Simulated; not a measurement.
# C2H7InO2S: single points with varied inputs, part 2 of 2

Gaussian basis; the settings change from run to run.

## (6) HSE06/def2-SVP

Set apart from the defaults: atoms shaken by 0.15 Å, D4 dispersion, the search for lower states set to full.

Input file in.yaml:

```yaml
crystal:
  periodic: [false, false, false]
  atoms:
    - {symbol: C, position_ang: [1.066250, -1.819115, 2.079044]}
    - {symbol: O, position_ang: [1.208998, -2.012660, 0.642484]}
    - {symbol: In, position_ang: [0.436004, -0.360763, -0.430227]}
    - {symbol: S, position_ang: [1.065026, 0.086399, -2.821484]}
    - {symbol: O, position_ang: [-0.818184, 0.670646, 0.376551]}
    - {symbol: C, position_ang: [-1.533066, 2.108898, -0.382262]}
    - {symbol: H, position_ang: [1.084943, -1.283682, 2.589433]}
    - {symbol: H, position_ang: [1.052438, -3.183998, 1.850427]}
    - {symbol: H, position_ang: [-0.398606, -1.722496, 1.708573]}
    - {symbol: H, position_ang: [0.670009, 1.050924, -2.983707]}
    - {symbol: H, position_ang: [-2.220145, 2.443294, -0.191313]}
    - {symbol: H, position_ang: [-1.678252, 1.698282, -1.381364]}
    - {symbol: H, position_ang: [-0.629496, 2.745143, -0.802841]}
basis:
  gaussian: {orbitals: def2-SVP}
hamiltonian: {xc: {name: HSE06}, dispersion: d4}
scf: {lower_state_search: full}
```

Run with:

```console
$ dft run in.yaml --threads 2 --pin off --events-out ev --progress --plain --max-ram 22528MiB --backend cpu
```

The log of the run:

```text
Functional definition: HSE06
  name "HSE06"
  cite "Heyd, Scuseria & Ernzerhof, J. Chem. Phys. 118, 8207 (2003) doi:10.1063/1.1564060"
  cite "Krukau, Vydrov, Izmaylov & Scuseria, J. Chem. Phys. 125, 224106 (2006) doi:10.1063/1.2404663"
  cite "Heyd & Scuseria, J. Chem. Phys. 120, 7274 (2004) doi:10.1063/1.1668634"
  cite "Ernzerhof & Perdew, J. Chem. Phys. 109, 3313 (1998) doi:10.1063/1.476928"
  cite "Perdew, Burke & Ernzerhof, Phys. Rev. Lett. 77, 3865 (1996) doi:10.1103/PhysRevLett.77.3865"
  parent pbe
  parameter a = 0.25
  parameter omega = 0.11/bohr
  # The whole range is PBE's own exchange, as in plane waves. The composition of these papers is wPBEh.
  exchange = pbe_x - a*pbe_x_sr(omega) + a*exact_x_sr(omega)
  correlation = pbe_c
1406 factors; integrals over basis functions are off by at most 1.4e-3 eV
119 factors; integrals over basis functions are off by at most 2.7e-7 eV
mean field evaluation 1: about -22241.9684 eV, gradient 7.2e1 eV
mean field evaluation 2: about -22242.3286 eV, gradient 7.1e1 eV
mean field evaluation 4: about -22251.1304 eV, gradient 3.7e1 eV
mean field evaluation 8: about -22254.5779 eV, gradient 1.7e0 eV
mean field evaluation 16: about -22254.6017 eV, gradient 1.2e-3 eV
mean field -22254.60172958 eV, -817.8415288514 hartree, gradient 6.0e-5 eV, S^2 0.000000; 0 other end points of the search recorded, 0 dependent functions left out
reference -22254.60177731 eV, -817.8415306052 hartree; 36, 36 occupied and 99, 99 virtual orbitals, 1406 factors
Total energy: -22254.84334975 eV, -817.8504082286 hartree
```

Run time: 4.6 s. Hardware: 2 threads of AMD EPYC 7R13, shared host.

## (7) revPBE0/def2-SVP

Set apart from the defaults: charge +1, multiplicity 2.

Input file in.yaml:

```yaml
crystal:
  periodic: [false, false, false]
  atoms:
    - {symbol: C, position_ang: [0.789556, -1.975513, 1.803954]}
    - {symbol: O, position_ang: [1.243881, -1.835269, 0.477737]}
    - {symbol: In, position_ang: [0.622888, -0.355524, -0.658115]}
    - {symbol: S, position_ang: [1.424911, 0.021389, -2.847386]}
    - {symbol: O, position_ang: [-0.770793, 0.774712, 0.182716]}
    - {symbol: C, position_ang: [-1.353154, 1.859548, -0.488617]}
    - {symbol: H, position_ang: [1.340564, -1.323520, 2.493179]}
    - {symbol: H, position_ang: [0.959157, -3.011734, 2.114696]}
    - {symbol: H, position_ang: [-0.279078, -1.759259, 1.922531]}
    - {symbol: H, position_ang: [0.618681, 1.085513, -3.011331]}
    - {symbol: H, position_ang: [-2.123634, 2.293721, 0.157596]}
    - {symbol: H, position_ang: [-1.842037, 1.570004, -1.429701]}
    - {symbol: H, position_ang: [-0.630931, 2.655942, -0.717259]}
basis:
  gaussian: {orbitals: def2-SVP}
total_charge: 1
magnetization: {spin_polarized: true, initial_magnetization: 1}
hamiltonian: {xc: {name: revPBE0}}
```

Launched as before.

The log of the run:

```text
Functional definition: revPBE0
  name "revPBE0"
  cite "Zhang & Yang, Phys. Rev. Lett. 80, 890 (1998) doi:10.1103/PhysRevLett.80.890"
  cite "Adamo & Barone, J. Chem. Phys. 110, 6158 (1999) doi:10.1063/1.478522"
  cite "Perdew, Burke & Ernzerhof, Phys. Rev. Lett. 77, 3865 (1996) doi:10.1103/PhysRevLett.77.3865"
  parameter a = 0.25
  parameter kappa = 1.245
  parameter beta = 0.06672455060314922
  exchange = (1 - a)*pbe_x(kappa = kappa, mu = beta*pi^2/3) + a*exact_x
  correlation = pbe_c(beta = beta)
1410 factors; integrals over basis functions are off by at most 1.4e-3 eV
mean field evaluation 1: about -22249.6993 eV, gradient 6.6e1 eV
mean field evaluation 2: about -21983.5995 eV, gradient 2.0e2 eV
mean field evaluation 4: about -22264.1092 eV, gradient 3.4e1 eV
mean field evaluation 8: about -22270.5354 eV, gradient 2.9e0 eV
mean field evaluation 16: about -22270.8609 eV, gradient 2.1e-1 eV
mean field evaluation 32: about -22270.8614 eV, gradient 2.6e-3 eV
mean field evaluation 64: about -22270.2909 eV, gradient 8.0e0 eV
mean field evaluation 96: about -22270.8068 eV, gradient 2.2e-1 eV
mean field -22270.86141065 eV, -818.4390611092 hartree, gradient 8.1e-6 eV, S^2 0.764682; 7 other end points of the search recorded, 0 dependent functions left out
reference -22270.86145772 eV, -818.4390628391 hartree; 36, 35 occupied and 99, 100 virtual orbitals, 1410 factors
Total energy: -22270.86145772 eV, -818.4390628391 hartree
```

It took 27 s on 2 threads of AMD EPYC 7R13, shared host.

⟨S²⟩ 0.765.

## (8) r2SCAN/def2-SVP

This run has multiplicity 3, restricted open-shell orbitals, atoms shaken by 0.03 Å, relativity set to none, high accuracy.

Input file in.yaml:

```yaml
crystal:
  periodic: [false, false, false]
  atoms:
    - {symbol: C, position_ang: [0.776977, -1.973913, 1.893629]}
    - {symbol: O, position_ang: [1.236812, -1.854910, 0.448493]}
    - {symbol: In, position_ang: [0.581717, -0.409256, -0.660864]}
    - {symbol: S, position_ang: [1.368394, 0.028111, -2.798320]}
    - {symbol: O, position_ang: [-0.767385, 0.731038, 0.165076]}
    - {symbol: C, position_ang: [-1.327534, 1.857375, -0.445722]}
    - {symbol: H, position_ang: [1.325214, -1.296687, 2.513906]}
    - {symbol: H, position_ang: [0.971002, -3.030818, 2.129752]}
    - {symbol: H, position_ang: [-0.259359, -1.796428, 1.972960]}
    - {symbol: H, position_ang: [0.631507, 1.085255, -2.978294]}
    - {symbol: H, position_ang: [-2.152251, 2.319071, 0.157190]}
    - {symbol: H, position_ang: [-1.809889, 1.551375, -1.492800]}
    - {symbol: H, position_ang: [-0.624770, 2.708344, -0.636375]}
basis:
  gaussian: {orbitals: def2-SVP}
magnetization: {spin_polarized: false, initial_magnetization: 2}
hamiltonian: {xc: {name: r2SCAN}, pseudopotentials: {relativity: none}}
accuracy: high
```

The command is unchanged.

The log of the run:

```text
Functional definition: r2SCAN
  name "r2SCAN"
  cite "Furness, Kaplan, Ning, Perdew & Sun, J. Phys. Chem. Lett. 11, 8208 (2020) doi:10.1021/acs.jpclett.0c02405"
  cite "Furness, Kaplan, Ning, Perdew & Sun, J. Phys. Chem. Lett. 11, 9248 (2020) doi:10.1021/acs.jpclett.0c03077"
  parent r2scan
  parameter k0 = 0.174
  parameter k1 = 0.065
  parameter a1 = 4.9479
  exchange = r2scan_x(k0 = k0, k1 = k1, a1 = a1)
  correlation = r2scan_c
3274 factors; integrals over basis functions are off by at most 2.4e-8 eV
mean field evaluation 1: about -22260.1841 eV, gradient 8.0e1 eV
mean field evaluation 2: about -22260.1845 eV, gradient 8.0e1 eV
mean field evaluation 4: about -22271.3823 eV, gradient 3.8e1 eV
mean field evaluation 8: about -22274.0108 eV, gradient 2.9e1 eV
mean field evaluation 16: about -22276.4309 eV, gradient 1.3e1 eV
mean field evaluation 32: about -22275.5600 eV, gradient 1.8e1 eV
mean field evaluation 64: about -22276.8475 eV, gradient 6.7e0 eV
mean field evaluation 96: about -22276.0150 eV, gradient 6.1e0 eV
mean field evaluation 128: about -22240.4122 eV, gradient 5.0e1 eV
mean field evaluation 160: about -22277.0337 eV, gradient 3.7e-1 eV
mean field evaluation 192: about -22276.9128 eV, gradient 2.1e0 eV
mean field evaluation 224: about -22276.9989 eV, gradient 3.6e-2 eV
mean field -22277.07049919 eV, -818.6672409046 hartree, gradient 3.2e-8 eV, S^2 2.000000; 21 other end points of the search recorded, 0 dependent functions left out
reference -22277.07050391 eV, -818.6672410779 hartree; 37, 35 occupied and 98, 100 virtual orbitals, 3274 factors
Total energy: -22277.07050391 eV, -818.6672410779 hartree
```

It took 2.6 min on 2 threads of AMD EPYC 7R13, shared host.

## (9) r2SCAN/def2-mTZVPP

Input file in.yaml:

```yaml
crystal:
  periodic: [false, false, false]
  atoms:
    - {symbol: C, position_ang: [0.789556, -1.975513, 1.803954]}
    - {symbol: O, position_ang: [1.243881, -1.835269, 0.477737]}
    - {symbol: In, position_ang: [0.622888, -0.355524, -0.658115]}
    - {symbol: S, position_ang: [1.424911, 0.021389, -2.847386]}
    - {symbol: O, position_ang: [-0.770793, 0.774712, 0.182716]}
    - {symbol: C, position_ang: [-1.353154, 1.859548, -0.488617]}
    - {symbol: H, position_ang: [1.340564, -1.323520, 2.493179]}
    - {symbol: H, position_ang: [0.959157, -3.011734, 2.114696]}
    - {symbol: H, position_ang: [-0.279078, -1.759259, 1.922531]}
    - {symbol: H, position_ang: [0.618681, 1.085513, -3.011331]}
    - {symbol: H, position_ang: [-2.123634, 2.293721, 0.157596]}
    - {symbol: H, position_ang: [-1.842037, 1.570004, -1.429701]}
    - {symbol: H, position_ang: [-0.630931, 2.655942, -0.717259]}
basis:
  gaussian: {orbitals: def2-mTZVPP}
hamiltonian: {xc: {name: r2SCAN}}
```

Launched as before.

The log of the run:

```text
Functional definition: r2SCAN
  name "r2SCAN"
  cite "Furness, Kaplan, Ning, Perdew & Sun, J. Phys. Chem. Lett. 11, 8208 (2020) doi:10.1021/acs.jpclett.0c02405"
  cite "Furness, Kaplan, Ning, Perdew & Sun, J. Phys. Chem. Lett. 11, 9248 (2020) doi:10.1021/acs.jpclett.0c03077"
  parent r2scan
  parameter k0 = 0.174
  parameter k1 = 0.065
  parameter a1 = 4.9479
  exchange = r2scan_x(k0 = k0, k1 = k1, a1 = a1)
  correlation = r2scan_c
1688 factors; their error is unknown
mean field evaluation 1: about -22276.9413 eV, gradient 8.9e1 eV
mean field evaluation 2: about -22106.1089 eV, gradient 2.5e2 eV
mean field evaluation 4: about -22291.3078 eV, gradient 2.3e1 eV
mean field evaluation 8: about -22292.7418 eV, gradient 4.9e-1 eV
mean field evaluation 16: about -22292.7139 eV, gradient 9.5e-4 eV
mean field -22292.71385854 eV, -819.2421237573 hartree, gradient 2.3e-5 eV, S^2 0.000000; 0 other end points of the search recorded, 0 dependent functions left out
reference -22292.71387724 eV, -819.2421244443 hartree; 36, 36 occupied and 148, 148 virtual orbitals, 1688 factors
Total energy: -22292.71387724 eV, -819.2421244443 hartree
```

Run time: 6 s. Hardware: 2 threads of AMD EPYC 7R13, shared host.

## (10) All runs side by side

| level | charge | multiplicity | geometry | functions | energy (eV) | time |
| --- | --- | --- | --- | --- | --- | --- |
| PBEsol/def2-mTZVPP | 0 | 1 | relaxed | 184 | -22236.455 | 5.5 s |
| r2SCAN0/def2-mTZVPP | 0 | 1 | relaxed | 184 | -22290.816 | 11 s |
| wB97X/def2-mTZVP | 0 | 1 | relaxed | 165 | -22293.887 | 9.6 s |
| B97M-V/def2-TZVP | 0 | 1 | relaxed | 253 | -22291.415 | 19 s |
| HSE06/def2-SVP | 0 | 1 | shaken | 135 | -22254.843 | 4.6 s |
| revPBE0/def2-SVP | 1 | 2 | relaxed | 135 | -22270.861 | 27 s |
| r2SCAN/def2-SVP | 0 | 3 | shaken | 135 | -22277.071 | 2.6 min |
| r2SCAN/def2-mTZVPP | 0 | 1 | relaxed | 184 | -22292.714 | 6 s |

## (11) Results

What follows sums up all 2 parts.

| quantity | value |
| --- | --- |
| runs | 8 |
| quickest | HSE06/def2-SVP, 4.6 s |
| slowest | r2SCAN/def2-SVP, 2.6 min |
| spread of total energies, same state and geometry | 57.4 eV |
| dipole, same state and geometry | 1.46 to 1.81 D |

**Reading.** r2SCAN/def2-SVP took 34 times as long as HSE06/def2-SVP. The jobs differ in tasks and options as well as level. Total energies at one charge and spin differ by 57 eV between levels, so only differences within one level mean anything. At the PBE0-D4/def2-TZVP geometry and in the same state, runs without warnings or point charges leave forces up to 0.32 eV/Å (wB97X/def2-mTZVP). At that geometry and state the dipole changes by 24 % between the lowest and highest value.
